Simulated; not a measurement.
# LiFeP (P4/nmm): seeking the equilibrium cell, part 3 of 3

Where does the pressure of LiFeP (P4/nmm) vanish?

DFT r²SCAN, scalar-relativistic, plane waves, PAW.

## 4. Volume adjusted, run 3

Contents of input.yaml:

```yaml
crystal:
  lattice:
    - [3.6616710497, 0.0, 0.0]
    - [0.0, 3.6616710497, 0.0]
    - [0.0, 0.0, 5.9058631586]
  atoms:
    - { symbol: Li, position: [0.0, 0.5, 0.6535723485] }
    - { symbol: Li, position: [0.5, 0.0, 0.3464276515] }
    - { symbol: Fe, position: [0.0, 0.0, 0.0], spin: 0.46 }
    - { symbol: Fe, position: [0.5, 0.5, 0.0], spin: 0.46 }
    - { symbol: P, position: [0.5, 0.0, 0.7947303679] }
    - { symbol: P, position: [0.0, 0.5, 0.2052696321] }
basis:
  ecutwfc: 500
  ecutrho_ratio: 4
kpoints:
  mp_grid: { grid: [12, 12, 8] }
hamiltonian:
  xc: r2scan
scf:
  occupations: { method: gaussian, width: 0.05 }
output:
  forces: true
  stress: true
  eigenvalues: true
  populations: true
magnetization:
  spin_polarized: true
relax:
  f_tol: 0.01
  max_steps: 40
  cell: { stress_tol: 0.1, fix: [volume] }
```

Command:

```bash
dft run input.yaml --threads 2 --pin off --max-ram 5120MiB --backend cpu --events-out ev --progress --plain --runs-dir out
```

Log (excerpt; [...] marks lines left out):

```text
Warning: RAYON_NUM_THREADS=2 ignored (pool sized by the plan → 2); use --threads N
[...]
Pseudopotentials: kind: paw
Pseudopotential: Li, paw, valence charge 3, recommended cutoff 500 eV (meta_gga), Li.paw
Pseudopotential: Fe, paw, valence charge 16, recommended cutoff 500 eV (meta_gga), Fe.paw
Pseudopotential: P, paw, valence charge 5, recommended cutoff 500 eV (meta_gga), P.paw
Functional definition: r2SCAN
[...]
Crystal: 6 atoms, lattice volume = 79.185 Å³
[...]
    - { symbol: P, position: [0.5000000000000001, 5.821285037785422e-37, 0.7937529141449674] }
    - { symbol: P, position: [-1.0820741599648314e-35, 0.5000000000000001, 0.20624708585503268] }
--- Löwdin populations: 6 sites ---
  site symbol       q [e]    m [muB]
     0     Li      2.4121    -0.0123
     1     Li      2.4121    -0.0123
     2     Fe     15.7842     0.4386
     3     Fe     15.7842     0.4386
     4      P      5.4354    -0.0656
     5      P      5.4354    -0.0656
  spilling = 0.015347 (of n_electrons = 48.000000)
```

It took 4.6 min on 2 threads of Arm Neoverse V2, shared host; peak memory 1 GiB.

The steps of the relaxation:

```tsv
step	energy from step 1 (meV/atom)	largest force component (eV/Å)	pressure (GPa)	volume (Å³/atom)
1	0.0	0.079	-0.26	13.197
2	-0.1	0.041	-0.45	13.197
3	-0.1	0.008	-0.58	13.197
4	-0.1	0.009	-0.58	13.197
```

Step 1 is the start. Step 4 repeats the geometry before it on a plane-wave basis chosen anew for the final cell, which leaves the energy as it was.

In short: volume 13.197 Å³/atom, pressure -0.58 GPa, metallic, moments in the atoms' spheres Fe 0.41 μB.

## 5. Next volume, run 4

Contents of input.yaml:

```yaml
crystal:
  lattice:
    - [3.6568066381, 0.0, 0.0]
    - [0.0, 3.6568066381, 0.0]
    - [0.0, 0.0, 5.8793028635]
  atoms:
    - { symbol: Li, position: [0.0, 0.5, 0.6534156846] }
    - { symbol: Li, position: [0.5, 0.0, 0.3465843154] }
    - { symbol: Fe, position: [0.0, 0.0, 0.0], spin: 0.46 }
    - { symbol: Fe, position: [0.5, 0.5, 0.0], spin: 0.46 }
    - { symbol: P, position: [0.5, 0.0, 0.7937529141] }
    - { symbol: P, position: [0.0, 0.5, 0.2062470859] }
basis:
  ecutwfc: 500
  ecutrho_ratio: 4
kpoints:
  mp_grid: { grid: [12, 12, 8] }
hamiltonian:
  xc: r2scan
scf:
  occupations: { method: gaussian, width: 0.05 }
output:
  forces: true
  stress: true
  eigenvalues: true
  populations: true
magnetization:
  spin_polarized: true
relax:
  f_tol: 0.01
  max_steps: 40
  cell: { stress_tol: 0.1, fix: [volume] }
```

Command:

```bash
dft run input.yaml --threads 2 --pin off --max-ram 5120MiB --backend cpu --events-out ev --progress --plain --runs-dir out
```

Log (excerpt; [...] marks lines left out):

```text
Warning: RAYON_NUM_THREADS=2 ignored (pool sized by the plan → 2); use --threads N
[...]
Pseudopotentials: kind: paw
Pseudopotential: Li, paw, valence charge 3, recommended cutoff 500 eV (meta_gga), Li.paw
Pseudopotential: Fe, paw, valence charge 16, recommended cutoff 500 eV (meta_gga), Fe.paw
Pseudopotential: P, paw, valence charge 5, recommended cutoff 500 eV (meta_gga), P.paw
Functional definition: r2SCAN
[...]
Crystal: 6 atoms, lattice volume = 78.619 Å³
[...]
    - { symbol: P, position: [0.49999999999999994, 8.143495997454198e-38, 0.7927065090576335] }
    - { symbol: P, position: [-1.51297583531649e-36, 0.49999999999999994, 0.2072934909423664] }
--- Löwdin populations: 6 sites ---
  site symbol       q [e]    m [muB]
     0     Li      2.4123    -0.0121
     1     Li      2.4123    -0.0121
     2     Fe     15.7856     0.4412
     3     Fe     15.7856     0.4412
     4      P      5.4339    -0.0656
     5      P      5.4339    -0.0656
  spilling = 0.015345 (of n_electrons = 48.000000)
```

It took 4.5 min on 2 threads of Arm Neoverse V2, shared host; peak memory 1 GiB.

The steps of the relaxation:

```tsv
step	energy from step 1 (meV/atom)	largest force component (eV/Å)	pressure (GPa)	volume (Å³/atom)
1	0.0	0.081	0.30	13.103
2	-0.1	0.043	0.13	13.103
3	-0.1	0.006	-0.01	13.103
4	-0.1	0.006	-0.01	13.103
```

Step 1 is the start. Step 4 repeats the geometry before it on a plane-wave basis chosen anew for the final cell, which leaves the energy as it was.

In short: volume 13.103 Å³/atom, pressure -0.01 GPa, metallic, moments in the atoms' spheres Fe 0.42 μB.

## 6. The runs together

```tsv
run	functional	volume (Å³/atom)	pressure (GPa)	energy from the first of its functional (meV/atom)	k mesh
1	PBE	13.305	-0.05	0.0	6×6×4
2	r2SCAN	13.305	-1.21	0.0	12×12×8
3	r2SCAN	13.197	-0.58	-0.6	12×12×8
4	r2SCAN	13.103	-0.01	-0.8	12×12×8
```

The functional changes along the chain: a cheaper one finds the volume first.

## 7. Outcome

The summary covers parts 1 to 3. Changes of volume or cell count from the first structure of part 1.

```
              quantity                                                                      value
                volume                                                             13.103 Å³/atom
              pressure                                                                  -0.01 GPa
     conventional cell  a = 3.659 Å, b = 3.659 Å, c = 5.872 Å, α = 90.00°, β = 90.00°, γ = 90.00°
       gap on the mesh                                                               none (metal)
moments in the spheres                                                                 Fe 0.42 μB
```

The volume went from 13.06 to 13.10 Å³/atom (+0.3 %), where 0.01 GPa is left. Only the order of the starting moments is followed; others weren't tried in this session.
